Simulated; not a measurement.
# CuN2+ (triplet): PBE, r2SCAN, PBE0, B3LYP, wB97M-V, B2PLYP, RPA-PBE over vertical gaps between states, def2-SVP

How well do these functionals follow the top wave-function level for CuN2+ (triplet) over vertical gaps between states?

Computed with an electronic-structure code, Gaussian basis. Level: def2-SVP, all electrons in the functionals, frozen cores in the correlation of double hybrids and RPA.

Plan: PBE, r2SCAN, PBE0, B3LYP, wB97M-V, B2PLYP, RPA-PBE, at charge 1, triplet; charge 1, singlet; charge 1, quintet.

11 further runs of the same task are left out: 8 for a known fault of the program, 3 set aside as unsound or not needed.

### 1 The geometry

The geometry is a PBE0/def2-TZVP stationary point (not a proven minimum).

3 atoms, charge 1, spin multiplicity 3.

Atoms are counted from 1 here; the program's logs count them from 0.

Bond lengths: Cu1–N2 2.170 Å, N2–N3 1.089 Å. Angles: Cu1–N2–N3 180.0°.

As a file:

| atom | x (Å) | y (Å) | z (Å) |
| --- | --- | --- | --- |
| Cu1 | 0.00000 | 0.00000 | 1.80930 |
| N2 | 0.00000 | 0.00000 | -0.36040 |
| N3 | 0.00000 | 0.00000 | -1.44890 |

No dispersion term is added; wB97M-V holds VV10 nonlocal correlation. B3LYP takes the VWN-RPA correlation.

The geometry shown and the zero of energy belong to the point charge 1, triplet. The yardstick, UCCSD(T), and other wave-function levels (R restricted, U unrestricted, valence and pair active spaces) come from earlier runs.

### 2 PBE, charge 1, triplet

in.yaml

```yaml
crystal:
  periodic: [false, false, false]
  atoms:
    - {symbol: Cu, position_ang: [0.000000, 0.000000, 1.809300]}
    - {symbol: N, position_ang: [0.000000, 0.000000, -0.360400]}
    - {symbol: N, position_ang: [0.000000, 0.000000, -1.448900]}
basis:
  gaussian: {orbitals: def2-SVP}
total_charge: 1
magnetization: {spin_polarized: true, initial_magnetization: 2}
hamiltonian: {xc: {name: PBE}}
output: {orbitals: {seedname: orbitals}}
```

Launch:

```bash
> dft run in.yaml --threads 1 --pin off --events-out ev --progress --plain --max-ram 4096MiB --backend cpu
```

The log of the run:

```text
Functional definition: PBE
  name "PBE"
  cite "Perdew, Burke & Ernzerhof, Phys. Rev. Lett. 77, 3865 (1996) doi:10.1103/PhysRevLett.77.3865"
  parent pbe
  parameter kappa = 0.804
  parameter beta = 0.06672455060314922
  exchange = pbe_x(kappa = kappa, mu = beta*pi^2/3)
  correlation = pbe_c(beta = beta)
728 factors; their error is unknown
mean field evaluation 1: about -47568.8267 eV, gradient 7.4e1 eV
mean field evaluation 2: about -46788.0459 eV, gradient 2.0e2 eV
mean field evaluation 4: about -47571.6579 eV, gradient 6.0e1 eV
mean field evaluation 8: about -47590.6502 eV, gradient 7.1e0 eV
mean field evaluation 16: about -47590.8248 eV, gradient 2.0e-2 eV
mean field evaluation 32: about -47568.8267 eV, gradient 7.4e1 eV
mean field evaluation 64: about -47587.8445 eV, gradient 8.9e-3 eV
mean field evaluation 96: about -47590.4117 eV, gradient 4.1e0 eV
mean field evaluation 128: about -47590.7335 eV, gradient 1.3e0 eV
mean field -47590.82484730 eV, -1748.9305549187 hartree, gradient 1.3e-5 eV, S^2 2.000525; 10 other end points of the search recorded, 0 dependent functions left out
reference -47590.82494001 eV, -1748.9305583256 hartree; 22, 20 occupied and 37, 39 virtual orbitals, 728 factors
Total energy: -47590.82494001 eV, -1748.9305583256 hartree
```

Wall time 11 s (1 thread of AMD EPYC 7R13, shared host).

From the report: ⟨S²⟩ of the determinant 2.001 (pure triplet: 2.00).

### 3 PBE, charge 1, singlet

Edit in.yaml of step 2 so:

```diff
@@ -9,3 +9,2 @@
 total_charge: 1
-magnetization: {spin_polarized: true, initial_magnetization: 2}
 hamiltonian: {xc: {name: PBE}}
```

The command is unchanged.

The log of the run:

```text
Functional definition: PBE
  name "PBE"
  cite "Perdew, Burke & Ernzerhof, Phys. Rev. Lett. 77, 3865 (1996) doi:10.1103/PhysRevLett.77.3865"
  parent pbe
  parameter kappa = 0.804
  parameter beta = 0.06672455060314922
  exchange = pbe_x(kappa = kappa, mu = beta*pi^2/3)
  correlation = pbe_c(beta = beta)
728 factors; their error is unknown
mean field evaluation 1: about -47578.5372 eV, gradient 9.8e1 eV
mean field evaluation 2: about -46812.7178 eV, gradient 2.8e2 eV
mean field evaluation 4: about -47584.9912 eV, gradient 7.7e1 eV
mean field evaluation 8: about -47594.2746 eV, gradient 1.1e1 eV
mean field evaluation 16: about -47594.4052 eV, gradient 8.8e-3 eV
mean field -47594.40522890 eV, -1749.0621315156 hartree, gradient 1.7e-5 eV, S^2 0.000000; 0 other end points of the search recorded, 0 dependent functions left out
reference -47594.40526155 eV, -1749.0621327154 hartree; 21, 21 occupied and 38, 38 virtual orbitals, 728 factors
Total energy: -47594.40526155 eV, -1749.0621327154 hartree
```

It took 0.88 s on 1 thread of AMD EPYC 7R13, shared host.

From charge 1, triplet: -345.4 kJ/mol.

### 4 PBE, charge 1, quintet

Edit in.yaml of step 3 so:

```diff
@@ -9,2 +9,3 @@
 total_charge: 1
+magnetization: {spin_polarized: true, initial_magnetization: 4}
 hamiltonian: {xc: {name: PBE}}
```

Launched as before.

The log of the run (excerpt; [...] marks lines left out):

```text
Functional definition: PBE
  name "PBE"
  cite "Perdew, Burke & Ernzerhof, Phys. Rev. Lett. 77, 3865 (1996) doi:10.1103/PhysRevLett.77.3865"
  parent pbe
[...]
728 factors; their error is unknown
[...]
mean field -47583.14229698 eV, -1748.6482264017 hartree, gradient 2.6e-6 eV, S^2 6.002702; 15 other end points of the search recorded, 0 dependent functions left out
reference -47583.14239210 eV, -1748.6482298973 hartree; 23, 19 occupied and 36, 40 virtual orbitals, 728 factors
Total energy: -47583.14239210 eV, -1748.6482298973 hartree
```

Run time: 32 s. Hardware: 1 thread of AMD EPYC 7R13, shared host.

From the report: ⟨S²⟩ of the determinant 6.003 (pure quintet: 6.00).

From charge 1, triplet: +741.3 kJ/mol.

### 5 r2SCAN, charge 1, triplet

Edit in.yaml of step 4 so:

```diff
@@ -9,4 +9,4 @@
 total_charge: 1
-magnetization: {spin_polarized: true, initial_magnetization: 4}
-hamiltonian: {xc: {name: PBE}}
-output: {orbitals: {seedname: orbitals}}
+magnetization: {spin_polarized: true, initial_magnetization: 2}
+hamiltonian: {xc: {name: r2SCAN}}
+output: {forces: true}
```

Launched as before.

The log of the run (excerpt; [...] marks lines left out):

```text
Functional definition: r2SCAN
  name "r2SCAN"
  cite "Furness, Kaplan, Ning, Perdew & Sun, J. Phys. Chem. Lett. 11, 8208 (2020) doi:10.1021/acs.jpclett.0c02405"
  cite "Furness, Kaplan, Ning, Perdew & Sun, J. Phys. Chem. Lett. 11, 9248 (2020) doi:10.1021/acs.jpclett.0c03077"
  parent r2scan
[...]
728 factors; their error is unknown
[...]
mean field -47599.07129849 eV, -1749.2336064103 hartree, gradient 1.5e-5 eV, S^2 2.001190; 9 other end points of the search recorded, 0 dependent functions left out
[...]
reference -47599.07134775 eV, -1749.2336082205 hartree; 22, 20 occupied and 37, 39 virtual orbitals, 728 factors
Total energy: -47599.07134775 eV, -1749.2336082205 hartree
Atom 0 at     0.000000     0.000000     1.809300 Å, force    -0.000000    -0.000000    -0.088972 eV/Å
Atom 1 at     0.000000     0.000000    -0.360400 Å, force     0.000000    -0.000000     2.424198 eV/Å
Atom 2 at     0.000000     0.000000    -1.448900 Å, force    -0.000000     0.000000    -2.335226 eV/Å
Dipole moment:    -0.000000     0.000000    -0.021611 e Å
```

Run time: 26 s. Hardware: 1 thread of AMD EPYC 7R13, shared host.

From the report: ⟨S²⟩ of the determinant 2.001 (pure triplet: 2.00).

### 6 r2SCAN, charge 1, singlet

Edit in.yaml of step 5 so:

```diff
@@ -9,3 +9,2 @@
 total_charge: 1
-magnetization: {spin_polarized: true, initial_magnetization: 2}
 hamiltonian: {xc: {name: r2SCAN}}
```

The command is unchanged.

The log of the run (excerpt; [...] marks lines left out):

```text
Functional definition: r2SCAN
  name "r2SCAN"
  cite "Furness, Kaplan, Ning, Perdew & Sun, J. Phys. Chem. Lett. 11, 8208 (2020) doi:10.1021/acs.jpclett.0c02405"
  cite "Furness, Kaplan, Ning, Perdew & Sun, J. Phys. Chem. Lett. 11, 9248 (2020) doi:10.1021/acs.jpclett.0c03077"
  parent r2scan
[...]
728 factors; their error is unknown
[...]
mean field -47602.38151920 eV, -1749.3552547774 hartree, gradient 1.0e-5 eV, S^2 0.000000; 0 other end points of the search recorded, 0 dependent functions left out
[...]
reference -47602.38152819 eV, -1749.3552551080 hartree; 21, 21 occupied and 38, 38 virtual orbitals, 728 factors
Total energy: -47602.38152819 eV, -1749.3552551080 hartree
Atom 0 at     0.000000     0.000000     1.809300 Å, force    -0.000000    -0.000000    -1.166966 eV/Å
Atom 1 at     0.000000     0.000000    -0.360400 Å, force     0.000000     0.000000     3.528743 eV/Å
Atom 2 at     0.000000     0.000000    -1.448900 Å, force    -0.000000     0.000000    -2.361777 eV/Å
Dipole moment:     0.000000     0.000000     0.566540 e Å
```

It took 1.9 s on 1 thread of AMD EPYC 7R13, shared host.

From charge 1, triplet: -319.4 kJ/mol.

### 7 r2SCAN, charge 1, quintet

Edit in.yaml of step 6 so:

```diff
@@ -9,2 +9,3 @@
 total_charge: 1
+magnetization: {spin_polarized: true, initial_magnetization: 4}
 hamiltonian: {xc: {name: r2SCAN}}
```

Same command.

The log of the run (excerpt; [...] marks lines left out):

```text
Functional definition: r2SCAN
  name "r2SCAN"
  cite "Furness, Kaplan, Ning, Perdew & Sun, J. Phys. Chem. Lett. 11, 8208 (2020) doi:10.1021/acs.jpclett.0c02405"
  cite "Furness, Kaplan, Ning, Perdew & Sun, J. Phys. Chem. Lett. 11, 9248 (2020) doi:10.1021/acs.jpclett.0c03077"
  parent r2scan
[...]
728 factors; their error is unknown
[...]
mean field -47591.42167512 eV, -1748.9524879363 hartree, gradient 1.5e-8 eV, S^2 6.014095; 18 other end points of the search recorded, 0 dependent functions left out
[...]
reference -47591.42172399 eV, -1748.9524897324 hartree; 23, 19 occupied and 36, 40 virtual orbitals, 728 factors
WARN: the results are in doubt because the forces break the atoms' symmetry
Total energy: -47591.42172399 eV, -1748.9524897324 hartree
Atom 0 at     0.000000     0.000000     1.809300 Å, force     0.107045    -0.000348    -0.468720 eV/Å
Atom 1 at     0.000000     0.000000    -0.360400 Å, force    -0.320418     0.001042    14.130798 eV/Å
Atom 2 at     0.000000     0.000000    -1.448900 Å, force     0.213373    -0.000694   -13.662079 eV/Å
Dipole moment:    -0.065183     0.000212    -0.388018 e Å
In doubt: the forces break the atoms' symmetry
```

Wall time 95 s (1 thread of AMD EPYC 7R13, shared host).

From the report: ⟨S²⟩ of the determinant 6.014 (pure quintet: 6.00). Mind the lines of doubt at the end of the log.

From charge 1, triplet: +738.1 kJ/mol.

### 8 PBE0, charge 1, triplet

Edit in.yaml of step 7 so:

```diff
@@ -9,4 +9,4 @@
 total_charge: 1
-magnetization: {spin_polarized: true, initial_magnetization: 4}
-hamiltonian: {xc: {name: r2SCAN}}
-output: {forces: true}
+magnetization: {spin_polarized: true, initial_magnetization: 2}
+hamiltonian: {xc: {name: PBE0}}
+output: {forces: true, orbitals: {seedname: orbitals}}
```

Same command.

The log of the run (excerpt; [...] marks lines left out):

```text
Functional definition: PBE0
  name "PBE0"
  cite "Adamo & Barone, J. Chem. Phys. 110, 6158 (1999) doi:10.1063/1.478522"
  cite "Perdew, Burke & Ernzerhof, Phys. Rev. Lett. 77, 3865 (1996) doi:10.1103/PhysRevLett.77.3865"
  parent pbe
[...]
630 factors; integrals over basis functions are off by at most 1.1e-3 eV
[...]
mean field -47591.29077772 eV, -1748.9476775457 hartree, gradient 2.9e-6 eV, S^2 2.000789; 4 other end points of the search recorded, 0 dependent functions left out
[...]
reference -47591.29084863 eV, -1748.9476801517 hartree; 22, 20 occupied and 37, 39 virtual orbitals, 630 factors
Total energy: -47591.29084863 eV, -1748.9476801517 hartree
Atom 0 at     0.000000     0.000000     1.809300 Å, force    -0.000000    -0.000000     0.063939 eV/Å
Atom 1 at     0.000000     0.000000    -0.360400 Å, force     0.000000     0.000000     1.374986 eV/Å
Atom 2 at     0.000000     0.000000    -1.448900 Å, force    -0.000000    -0.000000    -1.438924 eV/Å
Dipole moment:    -0.000000     0.000000     0.056677 e Å
```

Wall time 7.5 s (1 thread of AMD EPYC 7R13, shared host).

From the report: ⟨S²⟩ of the determinant 2.001 (pure triplet: 2.00).

### 9 PBE0, charge 1, singlet

Edit in.yaml of step 8 so:

```diff
@@ -9,3 +9,2 @@
 total_charge: 1
-magnetization: {spin_polarized: true, initial_magnetization: 2}
 hamiltonian: {xc: {name: PBE0}}
```

Same command.

The log of the run (excerpt; [...] marks lines left out):

```text
Functional definition: PBE0
  name "PBE0"
  cite "Adamo & Barone, J. Chem. Phys. 110, 6158 (1999) doi:10.1063/1.478522"
  cite "Perdew, Burke & Ernzerhof, Phys. Rev. Lett. 77, 3865 (1996) doi:10.1103/PhysRevLett.77.3865"
  parent pbe
[...]
630 factors; integrals over basis functions are off by at most 1.1e-3 eV
[...]
mean field -47594.68571227 eV, -1749.0724390893 hartree, gradient 6.5e-5 eV, S^2 0.000000; 0 other end points of the search recorded, 0 dependent functions left out
[...]
reference -47594.68573233 eV, -1749.0724398264 hartree; 21, 21 occupied and 38, 38 virtual orbitals, 630 factors
Total energy: -47594.68573233 eV, -1749.0724398264 hartree
Atom 0 at     0.000000     0.000000     1.809300 Å, force    -0.000000     0.000000    -0.820532 eV/Å
Atom 1 at     0.000000     0.000000    -0.360400 Å, force     0.000000    -0.000000     2.241743 eV/Å
Atom 2 at     0.000000     0.000000    -1.448900 Å, force    -0.000000     0.000000    -1.421211 eV/Å
Dipole moment:     0.000000     0.000000     0.535928 e Å
```

It took 1.2 s on 1 thread of AMD EPYC 7R13, shared host.

From charge 1, triplet: -327.6 kJ/mol.

Orbitals, density, ELF and potential are computed afterwards from the orbital file.

Frontier orbitals at PBE0/def2-SVP, with the share of their density that lies nearest to each atom:

| orbital | energy (eV) | lies on |
| --- | --- | --- |
| HOMO | -14.38 | Cu1 96 % |
| LUMO | -8.44 | Cu1 92 %; N2 7 % |

ELF in a plane through or near 3 of the atoms.

Values, 10 rows by 14 columns:
```
0.00 0.00 0.00 0.00 0.00 0.00 0.00 0.00 0.00 0.00 0.00 0.00 0.00 0.00
0.00 0.00 0.00 0.00 0.02 0.02 0.03 0.01 0.00 0.00 0.00 0.00 0.00 0.00
0.00 0.00 0.00 0.12 0.23 0.18 0.22 0.19 0.01 0.03 0.02 0.00 0.00 0.00
0.00 0.00 0.15 0.66 0.76 0.52 0.63 0.70 0.06 0.13 0.13 0.03 0.00 0.00
0.00 0.00 0.45 0.92 0.85 0.64 0.53 0.90 0.10 0.64 0.65 0.08 0.01 0.00
0.00 0.00 0.51 0.94 0.68 0.44 0.29 0.84 0.10 0.75 0.47 0.11 0.01 0.00
0.00 0.00 0.32 0.83 0.87 0.69 0.73 0.86 0.08 0.32 0.36 0.05 0.00 0.00
0.00 0.00 0.03 0.38 0.50 0.32 0.41 0.43 0.03 0.07 0.06 0.01 0.00 0.00
0.00 0.00 0.00 0.05 0.13 0.11 0.13 0.10 0.01 0.01 0.01 0.00 0.00 0.00
0.00 0.00 0.00 0.00 0.00 0.00 0.00 0.00 0.00 0.00 0.00 0.00 0.00 0.00
```
The map spans 8.8 Å across and 5.2 Å up, centred on the molecule. Atoms in the plane (x, y in Å): Cu1 (1.8, 0.0), N2 (-0.4, 0.0), N3 (-1.4, 0.0).

log10 of the density (e/Å³) in the same plane.

Values, 10 rows by 14 columns:
```
-4.0 -4.0 -4.0 -4.0 -4.0 -4.0 -4.0 -4.0 -4.0 -4.0 -4.0 -4.0 -4.0 -4.0
-4.0 -4.0 -4.0 -3.3 -2.7 -2.6 -2.5 -2.7 -2.9 -2.8 -2.9 -3.6 -4.0 -4.0
-4.0 -4.0 -3.3 -2.4 -1.8 -1.7 -1.7 -1.8 -2.0 -1.8 -1.8 -2.6 -3.9 -4.0
-4.0 -4.0 -2.4 -1.5 -0.7 -0.6 -0.5 -0.8 -1.1 -0.6 -0.6 -1.4 -2.7 -4.0
-4.0 -3.7 -2.0 -0.8  0.3  0.4  0.5  0.1 -0.5  0.9  1.1 -0.7 -2.0 -4.0
-4.0 -3.6 -1.9 -0.6  0.7  0.8  1.1  0.4 -0.3  1.4  1.6 -0.6 -1.9 -4.0
-4.0 -3.9 -2.1 -1.1 -0.1  0.0  0.0 -0.2 -0.8  0.1  0.3 -1.0 -2.3 -4.0
-4.0 -4.0 -2.8 -1.9 -1.2 -1.1 -1.1 -1.3 -1.5 -1.2 -1.2 -1.9 -3.3 -4.0
-4.0 -4.0 -3.6 -2.7 -2.1 -2.0 -1.9 -2.1 -2.3 -2.1 -2.1 -3.0 -4.0 -4.0
-4.0 -4.0 -4.0 -4.0 -3.5 -3.3 -3.3 -3.4 -3.5 -3.4 -3.6 -4.0 -4.0 -4.0
```
The map spans 8.8 Å across and 5.2 Å up, centred on the molecule. Atoms in the plane (x, y in Å): Cu1 (1.8, 0.0), N2 (-0.4, 0.0), N3 (-1.4, 0.0).

On the surface of density 0.002 e/bohr³ the electrostatic potential runs from 3.36 V near N3 to 9.09 V near Cu1.

### 10 PBE0, charge 1, quintet

Edit in.yaml of step 9 so:

```diff
@@ -9,2 +9,3 @@
 total_charge: 1
+magnetization: {spin_polarized: true, initial_magnetization: 4}
 hamiltonian: {xc: {name: PBE0}}
```

Launched as before.

The log of the run (excerpt; [...] marks lines left out):

```text
Functional definition: PBE0
  name "PBE0"
  cite "Adamo & Barone, J. Chem. Phys. 110, 6158 (1999) doi:10.1063/1.478522"
  cite "Perdew, Burke & Ernzerhof, Phys. Rev. Lett. 77, 3865 (1996) doi:10.1103/PhysRevLett.77.3865"
  parent pbe
[...]
630 factors; integrals over basis functions are off by at most 1.1e-3 eV
[...]
mean field -47583.55209506 eV, -1748.6632862034 hartree, gradient 3.0e-6 eV, S^2 6.012421; 5 other end points of the search recorded, 0 dependent functions left out
[...]
reference -47583.55216381 eV, -1748.6632887301 hartree; 23, 19 occupied and 36, 40 virtual orbitals, 630 factors
Total energy: -47583.55216381 eV, -1748.6632887301 hartree
Atom 0 at     0.000000     0.000000     1.809300 Å, force     0.000000    -0.000000    -0.292104 eV/Å
Atom 1 at     0.000000     0.000000    -0.360400 Å, force     0.000000     0.000000    12.836195 eV/Å
Atom 2 at     0.000000     0.000000    -1.448900 Å, force    -0.000000    -0.000000   -12.544091 eV/Å
Dipole moment:     0.000000     0.000000    -0.360065 e Å
```

Wall time 22 s (1 thread of AMD EPYC 7R13, shared host).

From the report: ⟨S²⟩ of the determinant 6.012 (pure quintet: 6.00).

From charge 1, triplet: +746.7 kJ/mol.

### 11 B3LYP, charge 1, triplet

Edit in.yaml of step 10 so:

```diff
@@ -9,4 +9,3 @@
 total_charge: 1
-magnetization: {spin_polarized: true, initial_magnetization: 4}
-hamiltonian: {xc: {name: PBE0}}
-output: {forces: true, orbitals: {seedname: orbitals}}
+magnetization: {spin_polarized: true, initial_magnetization: 2}
+hamiltonian: {xc: {name: B3LYP}}
```

Same command.

The log of the run (excerpt; [...] marks lines left out):

```text
Functional definition: B3LYP
  name "B3LYP"
  cite "Stephens, Devlin, Chabalowski & Frisch, J. Phys. Chem. 98, 11623 (1994) doi:10.1021/j100096a001"
  cite "Becke, Phys. Rev. A 38, 3098 (1988) doi:10.1103/PhysRevA.38.3098"
  cite "Lee, Yang & Parr, Phys. Rev. B 37, 785 (1988) doi:10.1103/PhysRevB.37.785"
  cite "Vosko, Wilk & Nusair, Can. J. Phys. 58, 1200 (1980) doi:10.1139/p80-159"
[...]
630 factors; integrals over basis functions are off by at most 1.1e-3 eV
[...]
mean field -47602.38165670 eV, -1749.3552598305 hartree, gradient 5.7e-6 eV, S^2 2.000723; 4 other end points of the search recorded, 0 dependent functions left out
reference -47602.38198779 eV, -1749.3552719979 hartree; 22, 20 occupied and 37, 39 virtual orbitals, 630 factors
Total energy: -47602.38198779 eV, -1749.3552719979 hartree
```

Run time: 7.5 s. Hardware: 1 thread of AMD EPYC 7R13, shared host.

From the report: ⟨S²⟩ of the determinant 2.001 (pure triplet: 2.00).

### 12 B3LYP, charge 1, singlet

Edit in.yaml of step 11 so:

```diff
@@ -9,3 +9,2 @@
 total_charge: 1
-magnetization: {spin_polarized: true, initial_magnetization: 2}
 hamiltonian: {xc: {name: B3LYP}}
```

The command is unchanged.

The log of the run (excerpt; [...] marks lines left out):

```text
Functional definition: B3LYP
  name "B3LYP"
  cite "Stephens, Devlin, Chabalowski & Frisch, J. Phys. Chem. 98, 11623 (1994) doi:10.1021/j100096a001"
  cite "Becke, Phys. Rev. A 38, 3098 (1988) doi:10.1103/PhysRevA.38.3098"
  cite "Lee, Yang & Parr, Phys. Rev. B 37, 785 (1988) doi:10.1103/PhysRevB.37.785"
  cite "Vosko, Wilk & Nusair, Can. J. Phys. 58, 1200 (1980) doi:10.1139/p80-159"
[...]
630 factors; integrals over basis functions are off by at most 1.1e-3 eV
[...]
mean field -47605.82818154 eV, -1749.4819172824 hartree, gradient 5.5e-5 eV, S^2 0.000000; 0 other end points of the search recorded, 0 dependent functions left out
reference -47605.82835454 eV, -1749.4819236398 hartree; 21, 21 occupied and 38, 38 virtual orbitals, 630 factors
Total energy: -47605.82835454 eV, -1749.4819236398 hartree
```

Run time: 1.2 s. Hardware: 1 thread of AMD EPYC 7R13, shared host.

From charge 1, triplet: -332.5 kJ/mol.

### 13 B3LYP, charge 1, quintet

Edit in.yaml of step 12 so:

```diff
@@ -9,2 +9,3 @@
 total_charge: 1
+magnetization: {spin_polarized: true, initial_magnetization: 4}
 hamiltonian: {xc: {name: B3LYP}}
```

The command is unchanged.

The log of the run (excerpt; [...] marks lines left out):

```text
Functional definition: B3LYP
  name "B3LYP"
  cite "Stephens, Devlin, Chabalowski & Frisch, J. Phys. Chem. 98, 11623 (1994) doi:10.1021/j100096a001"
  cite "Becke, Phys. Rev. A 38, 3098 (1988) doi:10.1103/PhysRevA.38.3098"
  cite "Lee, Yang & Parr, Phys. Rev. B 37, 785 (1988) doi:10.1103/PhysRevB.37.785"
  cite "Vosko, Wilk & Nusair, Can. J. Phys. 58, 1200 (1980) doi:10.1139/p80-159"
[...]
630 factors; integrals over basis functions are off by at most 1.1e-3 eV
[...]
mean field -47594.54516328 eV, -1749.0672740091 hartree, gradient 5.4e-6 eV, S^2 6.006382; 16 other end points of the search recorded, 0 dependent functions left out
reference -47594.54548952 eV, -1749.0672859981 hartree; 23, 19 occupied and 36, 40 virtual orbitals, 630 factors
Total energy: -47594.54548952 eV, -1749.0672859981 hartree
```

It took 26 s on 1 thread of AMD EPYC 7R13, shared host.

From the report: ⟨S²⟩ of the determinant 6.006 (pure quintet: 6.00).

From charge 1, triplet: +756.1 kJ/mol.

(Continued in part 2 of 2.)
